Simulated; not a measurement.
# Cd (Cadmium): elastic constants, part 4 of 4

The task, for Cd (Cadmium): find the equilibrium cell, tighten the relaxation for response calculations and compute the elastic constants.

DFT r2SCAN, scalar-relativistic, plane waves, PAW. The steps go on from the part before.

**5. Strained cells: the elastic tensor**

Contents of input.yaml:

```yaml
crystal:
  lattice:
    - [2.964846786, 0.0, 0.0]
    - [-1.482423393, 2.567632635, 0.0]
    - [0.0, 0.0, 5.7954087315]
  atoms:
    - { symbol: Cd, position: [0.3333333333, 0.6666666667, 0.25] }
    - { symbol: Cd, position: [0.6666666667, 0.3333333333, 0.75] }
basis:
  ecutwfc: 500
kpoints:
  mp_grid: { grid: [18, 18, 8] }
hamiltonian:
  xc: r2scan
scf:
  occupations: { method: fermi_dirac, width: 0.15 }
output:
  forces: true
  stress: true
  eigenvalues: true
elastic:
  mode: relaxed_ion
  amplitude: 0.005
```

The run is started by

```
dft run input.yaml --threads 1 --pin off --max-ram 2560MiB --backend cpu --events-out ev --progress --plain --runs-dir out
```

The log of the run:

```text
Warning: RAYON_NUM_THREADS=1 ignored (pool sized by the plan → 1); use --threads N
band count auto-derived: 25 (N_el = 40.0; filled up to band 20; 24 by the electrons, moments and atoms)
Engine: dft, aarch64-unknown-linux-gnu
Pseudopotentials: kind: paw
Pseudopotential: Cd, paw, valence charge 20, recommended cutoff 500 eV (meta_gga), Cd.paw
Functional definition: r2SCAN
  parameter k0 = 0.174
  parameter k1 = 0.065
  parameter a1 = 4.9479
  exchange = r2scan_x(k0 = k0, k1 = k1, a1 = a1)
  correlation = r2scan_c
Crystal: 2 atoms, lattice volume = 44.118 Å³
Basis set: ecut = 500 eV, 1137 PW (Γ), exchange–correlation on 96×96×180 points (64 copies of the dense FFT grid, shifted against one another)
Bands: 25, of which v1, the nominal top of the filled ones, is band 20 counted from 1 (19 counted from 0)
Symmetry: 24 space group operations
Space group: P63/mmc (ITA 194), of the structure as read, at distance tolerance 3.5e-5 Å
k-points: 185 of 2592
Non-local potential: Cd, projectors of the file, l = 0: 3, l = 1: 2, l = 2: 2, l = 3: 1
PAW form: soft (Blöchl's): semilocal exchange-correlation on the pseudo side does not see the compensation charge
PAW frozen core: Cd, regenerated for the run's functional (the file was generated under x = pbe(κ = 0.804, μ = 0.2195149727645171), c = pbe(β = 0.06672455060314922))
PAW one-centre angular grid: Cd, 590 points (default); XC on 160 Gauss nodes
Initial density: superposition of atomic densities (neutral atoms: chi_scale 0, normalization atom), corrected by the library's trained network
Initial wavefunctions: pseudopotential atomic-orbital guess
Functional: x = r2scan, c = r2scan; τ floored in thin density (d = 2e-4 eV/Å³)
SCF iter   1: F=—  HF=-16536.372784 eV  |F-HF|=—  |Δ(HF+E_count)|=         —  Δρ=6.17e-3  dr2=8.93e-3  dr2_τ=1.30e-2  ethr=1.77e-3  ⟨swp⟩=5.2  Hψ=17748  notcnv=0
preconditioner: auto → Kerker (q_TF=auto, 2.684 Å⁻¹)  [metal: Δε(μ)=0.042 eV  Ē_g=14.814 eV  σ=0.150 eV  W_gap=0.07  n_scr=22 (ndim 8)  ℏωp=27.4 eV  f_vac=0.000  D(μ)=0.44/eV (n_scr^D=2)]
SCF iter   2: F=—  HF=-16536.378880 eV  |F-HF|=—  |Δ(HF+E_count)|=   6.10e-3  Δρ=3.68e-3  dr2=3.32e-3  dr2_τ=4.98e-4  ethr=2.23e-5  ⟨swp⟩=2.0  Hψ=6612  notcnv=0
SCF iter   3: F=—  HF=-16536.378860 eV  |F-HF|=—  |Δ(HF+E_count)|=   2.01e-5  Δρ=5.28e-4  dr2=1.20e-4  dr2_τ=6.88e-6  ethr=8.31e-6  ⟨swp⟩=2.0  Hψ=6790  notcnv=0
SCF iter   4: F=—  HF=-16536.378951 eV  |F-HF|=—  |Δ(HF+E_count)|=   9.14e-5  Δρ=1.93e-4  dr2=2.79e-5  dr2_τ=3.30e-7  ethr=3.01e-7  ⟨swp⟩=3.0  Hψ=8509  notcnv=0
SCF iter   5: F=—  HF=-16536.378964 eV  |F-HF|=—  |Δ(HF+E_count)|=   1.27e-5  Δρ=9.84e-5  dr2=6.45e-6  dr2_τ=4.00e-8  ethr=6.98e-8  ⟨swp⟩=2.3  Hψ=6646  notcnv=0
SCF iter   6: F=—  HF=-16536.378966 eV  |F-HF|=—  |Δ(HF+E_count)|=   2.28e-6  Δρ=5.26e-5  dr2=1.30e-6  dr2_τ=2.01e-8  ethr=1.61e-8  ⟨swp⟩=2.4  Hψ=7070  notcnv=0
SCF iter   7: F=—  HF=-16536.378966 eV  |F-HF|=—  |Δ(HF+E_count)|=   4.21e-7  Δρ=1.38e-5  dr2=1.11e-7  dr2_τ=1.87e-9  ethr=3.24e-9  ⟨swp⟩=2.0  Hψ=6860  notcnv=0
SCF iter   8: F=—  HF=-16536.378966 eV  |F-HF|=—  |Δ(HF+E_count)|=   1.72e-7  Δρ=2.40e-6  dr2=2.11e-9  dr2_τ=5.30e-11  ethr=2.76e-10  ⟨swp⟩=2.0  Hψ=6921  notcnv=0
SCF iter   9: F=—  HF=-16536.378966 eV  |F-HF|=—  |Δ(HF+E_count)|=   6.84e-9  Δρ=6.85e-7  dr2=2.37e-10  dr2_τ=2.56e-12  ethr=5.27e-12  ⟨swp⟩=2.2  Hψ=7772  notcnv=0
SCF iter  10: F=—  HF=-16536.378966 eV  |F-HF|=—  |Δ(HF+E_count)|=  4.73e-10  Δρ=1.84e-7  dr2=1.61e-11  dr2_τ=5.54e-13  ethr=5.91e-13 (applied; sched 1.00e-12)  ⟨swp⟩=2.0  Hψ=6928  notcnv=0
SCF iter  11: F=—  HF=-16536.378966 eV  |F-HF|=—  |Δ(HF+E_count)|=  2.18e-11  Δρ=4.86e-8  dr2=8.54e-13  dr2_τ=3.35e-14  ethr=4.03e-14 (applied; sched 1.00e-12)  ⟨swp⟩=2.0  Hψ=6919  notcnv=0  defer=14
SCF iter  12: F=-16536.378966 eV  HF=-16536.378966 eV  |F-HF|=7.28e-12  |Δ(HF+E_count)|=  7.28e-12  Δρ=1.26e-8  dr2=4.32e-14  dr2_τ=1.74e-15  ethr=1.00e-12  ⟨swp⟩=4.5  Hψ=15435  notcnv=0
SCF 1 converged in 12 iterations: F = -16536.378966 eV  dr2 = 4.32e-14
Initial density: handed on by an earlier stage of this run
Initial wavefunctions: those handed on with the density
iter 1 solved again at ethr=1.00e-12 eV; its pass at ethr=3.10e-3 eV (dr2=7.25e-14 eV) is discarded
SCF iter   1: F=—  HF=-16536.378966 eV  |F-HF|=—  |Δ(HF+E_count)|=         —  Δρ=1.27e-8  dr2=4.33e-14  dr2_τ=1.74e-15  ethr=1.00e-12  ⟨swp⟩=3.0  Hψ=21456  notcnv=0
preconditioner: auto → Kerker (q_TF=auto, 2.684 Å⁻¹)  [metal: Δε(μ)=0.039 eV  Ē_g=14.748 eV  σ=0.150 eV  W_gap=0.06  n_scr=22 (ndim 8)  ℏωp=27.4 eV  f_vac=0.000  D(μ)=0.43/eV (n_scr^D=2)]
SCF iter   2: F=-16536.378966 eV  HF=-16536.378966 eV  |F-HF|=1.46e-11  |Δ(HF+E_count)|=  3.64e-12  Δρ=7.59e-9  dr2=1.57e-14  dr2_τ=1.33e-15  ethr=1.00e-12  ⟨swp⟩=3.7  Hψ=13029  notcnv=0
SCF 2 converged in 2 iterations: F = -16536.378966 eV  dr2 = 1.57e-14
Crystal: 2 atoms, lattice volume = 43.677 Å³
Basis set: ecut = 500 eV, 1121 PW (Γ), exchange–correlation on 96×96×180 points (64 copies of the dense FFT grid, shifted against one another)
Symmetry: 8 space group operations
k-points: 455 of 2592
Initial wavefunctions: pseudopotential atomic-orbital guess (no wavefunctions were taken with the density)
iter 1 solved again at ethr=1.01e-3 eV; its pass at ethr=3.10e-3 eV (dr2=4.05e-1 eV) is discarded
SCF iter   1: F=—  HF=-16536.520765 eV  |F-HF|=—  |Δ(HF+E_count)|=         —  Δρ=4.01e-2  dr2=4.05e-1  dr2_τ=1.40e-2  ethr=1.01e-3  ⟨swp⟩=1.0  Hψ=57510  notcnv=0
preconditioner: auto → Kerker (q_TF=auto, 2.689 Å⁻¹)  [metal: Δε(μ)=0.010 eV  Ē_g=14.454 eV  σ=0.150 eV  W_gap=0.02  n_scr=14 (ndim 8)  ℏωp=27.5 eV  f_vac=0.000  D(μ)=0.41/eV (n_scr^D=2)]
SCF iter   2: F=—  HF=-16536.381572 eV  |F-HF|=—  |Δ(HF+E_count)|=   1.39e-1  Δρ=1.40e-2  dr2=4.94e-2  dr2_τ=3.36e-3  ethr=1.01e-3  ⟨swp⟩=2.1  Hψ=19001  notcnv=0
SCF iter   3: F=—  HF=-16536.376366 eV  |F-HF|=—  |Δ(HF+E_count)|=   5.21e-3  Δρ=3.84e-3  dr2=5.05e-3  dr2_τ=9.63e-5  ethr=1.23e-4  ⟨swp⟩=2.7  Hψ=23270  notcnv=0
SCF iter   4: F=—  HF=-16536.377028 eV  |F-HF|=—  |Δ(HF+E_count)|=   6.62e-4  Δρ=9.11e-4  dr2=3.39e-4  dr2_τ=1.39e-5  ethr=1.26e-5  ⟨swp⟩=2.3  Hψ=19856  notcnv=0
SCF iter   5: F=—  HF=-16536.377095 eV  |F-HF|=—  |Δ(HF+E_count)|=   6.74e-5  Δρ=3.46e-4  dr2=3.80e-5  dr2_τ=1.34e-6  ethr=8.47e-7  ⟨swp⟩=2.0  Hψ=16862  notcnv=0
SCF iter   6: F=—  HF=-16536.377103 eV  |F-HF|=—  |Δ(HF+E_count)|=   7.87e-6  Δρ=6.16e-5  dr2=1.36e-6  dr2_τ=6.64e-8  ethr=9.50e-8  ⟨swp⟩=2.0  Hψ=17693  notcnv=0
SCF iter   7: F=—  HF=-16536.377107 eV  |F-HF|=—  |Δ(HF+E_count)|=   3.38e-6  Δρ=1.53e-5  dr2=9.49e-8  dr2_τ=3.28e-9  ethr=3.40e-9  ⟨swp⟩=2.0  Hψ=16781  notcnv=0
SCF iter   8: F=—  HF=-16536.377107 eV  |F-HF|=—  |Δ(HF+E_count)|=   1.49e-7  Δρ=3.85e-6  dr2=7.67e-9  dr2_τ=2.30e-10  ethr=2.37e-10  ⟨swp⟩=2.0  Hψ=17017  notcnv=0
SCF iter   9: F=—  HF=-16536.377107 eV  |F-HF|=—  |Δ(HF+E_count)|=   9.27e-9  Δρ=1.10e-6  dr2=5.23e-10  dr2_τ=1.90e-11  ethr=1.92e-11  ⟨swp⟩=2.0  Hψ=17016  notcnv=0
SCF iter  10: F=—  HF=-16536.377107 eV  |F-HF|=—  |Δ(HF+E_count)|=  6.84e-10  Δρ=3.32e-7  dr2=3.93e-11  dr2_τ=1.80e-12  ethr=1.31e-12  ⟨swp⟩=2.0  Hψ=16956  notcnv=0
SCF iter  11: F=—  HF=-16536.377107 eV  |F-HF|=—  |Δ(HF+E_count)|=  4.73e-11  Δρ=6.85e-8  dr2=1.77e-12  dr2_τ=9.77e-14  ethr=9.82e-14 (applied; sched 1.00e-12)  ⟨swp⟩=2.0  Hψ=17018  notcnv=0  defer=35
SCF iter  12: F=—  HF=-16536.377107 eV  |F-HF|=—  |Δ(HF+E_count)|=  1.46e-11  Δρ=1.57e-8  dr2=1.06e-13  dr2_τ=3.52e-15  ethr=4.44e-15 (applied; sched 1.00e-12)  ⟨swp⟩=2.0  Hψ=17020  notcnv=0  defer=35
SCF iter  13: F=-16536.377107 eV  HF=-16536.377107 eV  |F-HF|=3.64e-12  |Δ(HF+E_count)|=  3.64e-12  Δρ=5.40e-9  dr2=1.39e-14  dr2_τ=4.48e-16  ethr=1.00e-12  ⟨swp⟩=4.0  Hψ=32631  notcnv=0
SCF 3 converged in 13 iterations: F = -16536.377107 eV  dr2 = 1.39e-14
relax step   1: F+E_penalty+E_count = -16536.37710668 eV  Δ(F+E_penalty+E_count) = +0.000e0 eV  max|allowed force component| = 3.248e-3 eV/Å  Δτ_max = 0.0000 Å  (13 SCF iters, accepted)
[... from here on, the SCF cycles and remarks between the steps are left out ...]
relax step   2: F+E_penalty+E_count = -16536.37712484 eV  Δ(F+E_penalty+E_count) = -1.816e-5 eV  max|allowed force component| = 1.035e-3 eV/Å  Δτ_max = 0.0042 Å  (15 SCF iters, accepted)
relax step   3: F+E_penalty+E_count = -16536.37712692 eV  Δ(F+E_penalty+E_count) = -2.077e-6 eV  max|allowed force component| = 1.241e-5 eV/Å  Δτ_max = 0.0020 Å  (11 SCF iters, accepted)
relax step   1: F+E_penalty+E_count = -16536.37851085 eV  Δ(F+E_penalty+E_count) = +0.000e0 eV  max|allowed force component| = 1.702e-3 eV/Å  Δτ_max = 0.0000 Å  (12 SCF iters, accepted)
relax step   2: F+E_penalty+E_count = -16536.37851643 eV  Δ(F+E_penalty+E_count) = -5.586e-6 eV  max|allowed force component| = 7.355e-6 eV/Å  Δτ_max = 0.0033 Å  (12 SCF iters, accepted)
relax step   1: F+E_penalty+E_count = -16536.37853791 eV  Δ(F+E_penalty+E_count) = +0.000e0 eV  max|allowed force component| = 1.861e-3 eV/Å  Δτ_max = 0.0000 Å  (12 SCF iters, accepted)
relax step   2: F+E_penalty+E_count = -16536.37854469 eV  Δ(F+E_penalty+E_count) = -6.780e-6 eV  max|allowed force component| = 1.891e-5 eV/Å  Δτ_max = 0.0036 Å  (12 SCF iters, accepted)
relax step   1: F+E_penalty+E_count = -16536.37730561 eV  Δ(F+E_penalty+E_count) = +0.000e0 eV  max|allowed force component| = 3.880e-3 eV/Å  Δτ_max = 0.0000 Å  (13 SCF iters, accepted)
relax step   2: F+E_penalty+E_count = -16536.37733532 eV  Δ(F+E_penalty+E_count) = -2.971e-5 eV  max|allowed force component| = 2.318e-5 eV/Å  Δτ_max = 0.0076 Å  (14 SCF iters, accepted)
relax step   1: F+E_penalty+E_count = -16536.37876675 eV  Δ(F+E_penalty+E_count) = +0.000e0 eV  max|allowed force component| = 2.272e-4 eV/Å  Δτ_max = 0.0000 Å  (11 SCF iters, accepted)
relax step   2: F+E_penalty+E_count = -16536.37876684 eV  Δ(F+E_penalty+E_count) = -8.603e-8 eV  max|allowed force component| = 8.617e-5 eV/Å  Δτ_max = 0.0003 Å  (10 SCF iters, accepted)
relax step   3: F+E_penalty+E_count = -16536.37876685 eV  Δ(F+E_penalty+E_count) = -1.427e-8 eV  max|allowed force component| = 1.272e-5 eV/Å  Δτ_max = 0.0001 Å  (10 SCF iters, accepted)
relax step   1: F+E_penalty+E_count = -16536.37891838 eV  Δ(F+E_penalty+E_count) = +0.000e0 eV  max|allowed force component| = 5.667e-5 eV/Å  Δτ_max = 0.0000 Å  (11 SCF iters, accepted)
relax step   2: F+E_penalty+E_count = -16536.37891839 eV  Δ(F+E_penalty+E_count) = -6.217e-9 eV  max|allowed force component| = 8.833e-6 eV/Å  Δτ_max = 0.0001 Å  (10 SCF iters, accepted)
relax step   1: F+E_penalty+E_count = -16536.37891838 eV  Δ(F+E_penalty+E_count) = +0.000e0 eV  max|allowed force component| = 5.667e-5 eV/Å  Δτ_max = 0.0000 Å  (11 SCF iters, accepted)
relax step   2: F+E_penalty+E_count = -16536.37891839 eV  Δ(F+E_penalty+E_count) = -5.355e-9 eV  max|allowed force component| = 2.143e-5 eV/Å  Δτ_max = 0.0001 Å  (10 SCF iters, accepted)
relax step   1: F+E_penalty+E_count = -16536.37876675 eV  Δ(F+E_penalty+E_count) = +0.000e0 eV  max|allowed force component| = 2.272e-4 eV/Å  Δτ_max = 0.0000 Å  (11 SCF iters, accepted)
relax step   2: F+E_penalty+E_count = -16536.37876684 eV  Δ(F+E_penalty+E_count) = -8.604e-8 eV  max|allowed force component| = 8.617e-5 eV/Å  Δτ_max = 0.0003 Å  (10 SCF iters, accepted)
relax step   3: F+E_penalty+E_count = -16536.37876685 eV  Δ(F+E_penalty+E_count) = -1.427e-8 eV  max|allowed force component| = 1.272e-5 eV/Å  Δτ_max = 0.0001 Å  (10 SCF iters, accepted)
iter 1 solved again at ethr=1.00e-12 eV; its pass at ethr=3.10e-3 eV (dr2=2.24e-15 eV) is discarded
SCF iter   1: F=—  HF=-16536.378767 eV  |F-HF|=—  |Δ(HF+E_count)|=         —  Δρ=2.09e-9  dr2=2.00e-15  dr2_τ=1.23e-16  ethr=1.00e-12  ⟨swp⟩=3.0  Hψ=80406  notcnv=0
SCF iter   2: F=-16536.378767 eV  HF=-16536.378767 eV  |F-HF|=3.64e-12  |Δ(HF+E_count)|=  1.46e-11  Δρ=1.44e-9  dr2=1.10e-15  dr2_τ=3.27e-17  ethr=1.00e-12  ⟨swp⟩=3.2  Hψ=46631  notcnv=0
SCF 33 converged in 2 iterations: F = -16536.378767 eV  dr2 = 1.10e-15
SCF converged after 2 iterations
Free energy (F): -16536.378966 eV
Harris-Foulkes:  -16536.378966 eV  (|F-HF|=1.46e-11)
Internal energy: -16536.345291 eV  (E = F + TS)
E sigma→0 (E₀):  -16536.362128 eV
Entropy (-TS):   -0.033675 eV (-16.837 meV/atom)
Fermi energy:    14.286163 eV
--- Per-component energies (eV) ---
  E_band       = -852.805164
  E_kinetic    = 1010.795673
  E_local      = -5978.330006  (includes V_loc(G=0)·N_el)
  E_nonlocal   = 65.435574
  E_hartree    = 2812.472114
  E_xc         = -337.814522
  E_vxc        = -494.151456  (∫ρ·V_xc dr)
  E_paw        = -8208.589403  (= ΣΔE_a)
  E_vpaw       = -1116.716887  (= ΣTr[D̂ρ^β])
  E_aug_tail   = 0.000012  (compensation charges beyond the density's cutoff)
  E_vtau       = 35.217702  (kinetic-family band-sum trace: ∫τ·v_τ [+ j·A + Jᵃ·Aᵃ] dr)
  E_ewald      = -5899.185192
  E_core_change = -1.129541  (= ΣΔE_core)
  E_smearing   = -0.033675  (= −TS)
  E_closure    = 0.000000  (closes the sum)
  Σ components = -16536.378966   (vs F -16536.378966, Δ=0.00e0)
--- Forces (eV/Å), atoms counted from 1 ---
  atom   1  Cd    -0.00000000    -0.00000000     0.00000000
  atom   2  Cd    -0.00000000     0.00000000     0.00000000
  max |Σ_I F_I| component: 3.70e-17 eV/Å
--- Stress (GPa, compression-positive) ---
        0.001861      -0.000000       0.000000
        0.000000       0.001861       0.000000
        0.000000       0.000000      -0.001280
  P = ⅓ Tr σ = 0.0008 GPa (0.008 kbar)
--- Band table (eV; the first three rows and the last of 185) ---
  k-point 0: bands = ["-91.8307", "-91.8298", "-51.9791", "-51.9640", "-51.9281", "-51.9281", "-51.9266", "-51.9266", "3.8913", "4.1091", "4.5616", "4.5616", "4.6025", "4.6025", "5.1255", "5.1255", "5.2429", "5.3251", "5.3251", "10.6751", "11.1805", "23.9747", "28.6920", "28.7639", "29.8038"]
  k-point 1: bands = ["-91.8306", "-91.8299", "-51.9785", "-51.9646", "-51.9280", "-51.9280", "-51.9267", "-51.9267", "3.8995", "4.1008", "4.5615", "4.5615", "4.5996", "4.5996", "5.1348", "5.1348", "5.3189", "5.3189", "5.3343", "9.6054", "12.3995", "23.0868", "28.7440", "29.6250", "29.7121"]
  k-point 2: bands = ["-91.8305", "-91.8300", "-51.9769", "-51.9662", "-51.9279", "-51.9279", "-51.9268", "-51.9268", "3.9229", "4.0770", "4.5621", "4.5621", "4.5918", "4.5918", "5.1603", "5.1603", "5.3007", "5.3007", "5.6079", "8.4748", "13.9761", "21.3319", "28.7707", "29.4876", "30.3247"]
  k-point 184: bands = ["-91.8247", "-91.8247", "-51.9711", "-51.9711", "-51.9692", "-51.9692", "-51.9626", "-51.9626", "4.4264", "4.4264", "4.5751", "4.5751", "4.7586", "4.7586", "4.8520", "4.8520", "5.2762", "5.2762", "15.4807", "15.4807", "16.1292", "16.1292", "16.2558", "16.2558", "24.1405"]
--- Elastic constants: 3 strain directions × 4 members + reference (group order 24) ---
  dense FFT box of the reference and of every strained cell: 24×24×45
  strains applied: 11, 33, 23; error gains: componentwise 1.00 (the most a stress slope's error grows in a printed constant), spectral 1.41 (1 for all six strains in a standard setting)
  C = ∂σ_k/∂η_j (tension-positive GPa; Voigt order 11 22 33 23 13 12):
       126.342     39.775     31.803      0.000      0.000     -0.000
        39.775    126.342     31.803      0.000      0.000      0.000
        31.803     31.803     43.715      0.000      0.000      0.000
         0.000      0.000      0.000     14.637     -0.000      0.000
         0.000      0.000      0.000      0.000     14.637      0.000
        -0.000      0.000      0.000      0.000      0.000     43.283
  reference stress σ⁰ (GPa):     -0.002     -0.002      0.001     -0.000     -0.000      0.000
  C* (energy form; C + prestress term) asymmetry max|C*_kj − C*_jk| = 3.084e-3 GPa — a small one proves nothing (zero by symmetry where the batch's group is 432, −43m or m−3m); a large one is finite-difference/SCF noise where every solve meets its electron count
  moduli (Voigt/Reuss/Hill, GPa): K = 55.91/41.47/48.69   G = 27.38/20.25/23.82   E = 61.43   ν = 0.290
  mechanically stable: yes (min eigenvalue of sym C = 14.64 GPa)
  harmonic check of the ions' relaxations: strain 23: 1 pair too noisy to judge
  the stresses are not corrected for the forces that the relaxations left standing (`elastic.f_tol`)
  strain η (Voigt 11):  stress-route row diagonal C_11 = 126.34 GPa, energy-path curvature d²(F+E_count+ΔE)/dδ²/Ω₀ = 126.34 GPa
    cells at ±δ against ±2δ: C11 126.23 and 125.91 GPa, apart by 0.25 % of the column's largest entry
         δ    σ_11 (GPa)             F (eV)   n_scf  n_hpsi   n_pw
    -1.000e-2      -1.3684      -16536.3771269       2   90808   1150   relax 3 steps, max|allowed force component| 1.24e-5 eV/Å
    -5.000e-3      -0.6599      -16536.3785164       2   89753   1154   relax 2 steps, max|allowed force component| 7.36e-6 eV/Å
     5.000e-3       0.6024      -16536.3785447       2   90124   1164   relax 2 steps, max|allowed force component| 1.89e-5 eV/Å
     1.000e-2       1.1499      -16536.3773353       2   90741   1166   relax 2 steps, max|allowed force component| 2.32e-5 eV/Å
  strain η (Voigt 33):  stress-route row diagonal C_33 = 43.71 GPa, energy-path curvature d²(F+E_count+ΔE)/dδ²/Ω₀ = 43.70 GPa
    cells at ±δ against ±2δ: C23 31.83 and 31.92 GPa, apart by 0.20 % of the column's largest entry
         δ    σ_33 (GPa)             F (eV)   n_scf  n_hpsi   n_pw
    -1.000e-2      -0.4515      -16536.3783609      11  103590   1149   relax 0 steps, max|allowed force component| 2.78e-17 eV/Å
    -5.000e-3      -0.2213      -16536.3788215       6   72406   1154   relax 0 steps, max|allowed force component| 7.86e-17 eV/Å
     5.000e-3       0.2157      -16536.3788171       5   68162   1162   relax 0 steps, max|allowed force component| 1.48e-16 eV/Å
     1.000e-2       0.4214      -16536.3783764       9   89359   1162   relax 0 steps, max|allowed force component| 1.53e-16 eV/Å
  strain η (Voigt 23):  stress-route row diagonal C_44 = 14.64 GPa, energy-path curvature d²(F+E_count+ΔE)/dδ²/Ω₀ = 14.64 GPa
    cells at ±δ against ±2δ: C44 14.63 and 14.59 GPa, apart by 0.22 % of the column's largest entry
         δ    σ_23 (GPa)             F (eV)   n_scf  n_hpsi   n_pw
    -1.000e-2      -0.1459      -16536.3787669       2  136612   1156   relax 3 steps, max|allowed force component| 1.27e-5 eV/Å
    -5.000e-3      -0.0731      -16536.3789184       2  136733   1159   relax 2 steps, max|allowed force component| 8.83e-6 eV/Å
     5.000e-3       0.0731      -16536.3789184       2  136731   1159   relax 2 steps, max|allowed force component| 2.14e-5 eV/Å
     1.000e-2       0.1459      -16536.3787669       2  136767   1156   relax 3 steps, max|allowed force component| 1.27e-5 eV/Å
```

Wall time 50 min (1 thread of Arm Neoverse N1, shared host); peak memory 1.1 GiB.

Derived from the tensor and the density, 8.462 g/cm³, with v_l = √((B+4G/3)/ρ), v_t = √(G/ρ), v_m = [(2/v_t³+1/v_l³)/3]^(−1/3) and Θ = (ħ/k_B)·v_m·(6π²n/V)^(1/3):

| quantity | value |
| --- | --- |
| bulk modulus B | 48.7 GPa |
| shear modulus G | 23.8 GPa |
| B/G | 2.04 |
| universal anisotropy index | 2.11 |
| sound speeds v_l, v_t | 3083, 1678 m/s |
| Debye temperature Θ | 199 K |

Young's modulus by Cartesian direction:

| direction | E (GPa) |
| --- | --- |
| (1, 0, 0) | 101 |
| (0, 1, 0) | 101 |
| (0, 0, 1) | 32 |
| (1, 1, 0) | 101 |
| (1, 0, 1) | 41 |
| (0, 1, 1) | 41 |
| (1, 1, 1) | 49 |

**6. Results**

This closing draws on all 4 parts. Changes of volume or cell count from the first structure of part 1.

```
                    quantity                                                                       value
                relaxed cell  a = 2.965 Å, b = 2.965 Å, c = 5.795 Å, α = 90.00°, β = 90.00°, γ = 120.00°
        space group (0.01 Å)                                                          P6_3/mmc (No. 194)
                      volume                                                               22.06 Å³/atom
 C11, C12, C44 (relaxed-ion)                                                             126, 40, 15 GPa
 C33, C13, C66 (relaxed-ion)                                                              44, 32, 43 GPa
B, G, E (Hill) (relaxed-ion)                                                              49, 24, 61 GPa
 Poisson ratio (relaxed-ion)                                                                        0.29
           Debye temperature                                                                       199 K
```

In words: The cell grew by 2.2 % in volume on relaxing. The shape changed too: the edges of the input's cell moved by -0.5, -0.5, +3.2 %. It is stable against strain: the least eigenvalue of C is 15 GPa. B/G = 2.04 lies over 1.75, which by Pugh's rule of thumb suggests ductile behaviour; Young's modulus ranges from about 32 to 101 GPa with direction.
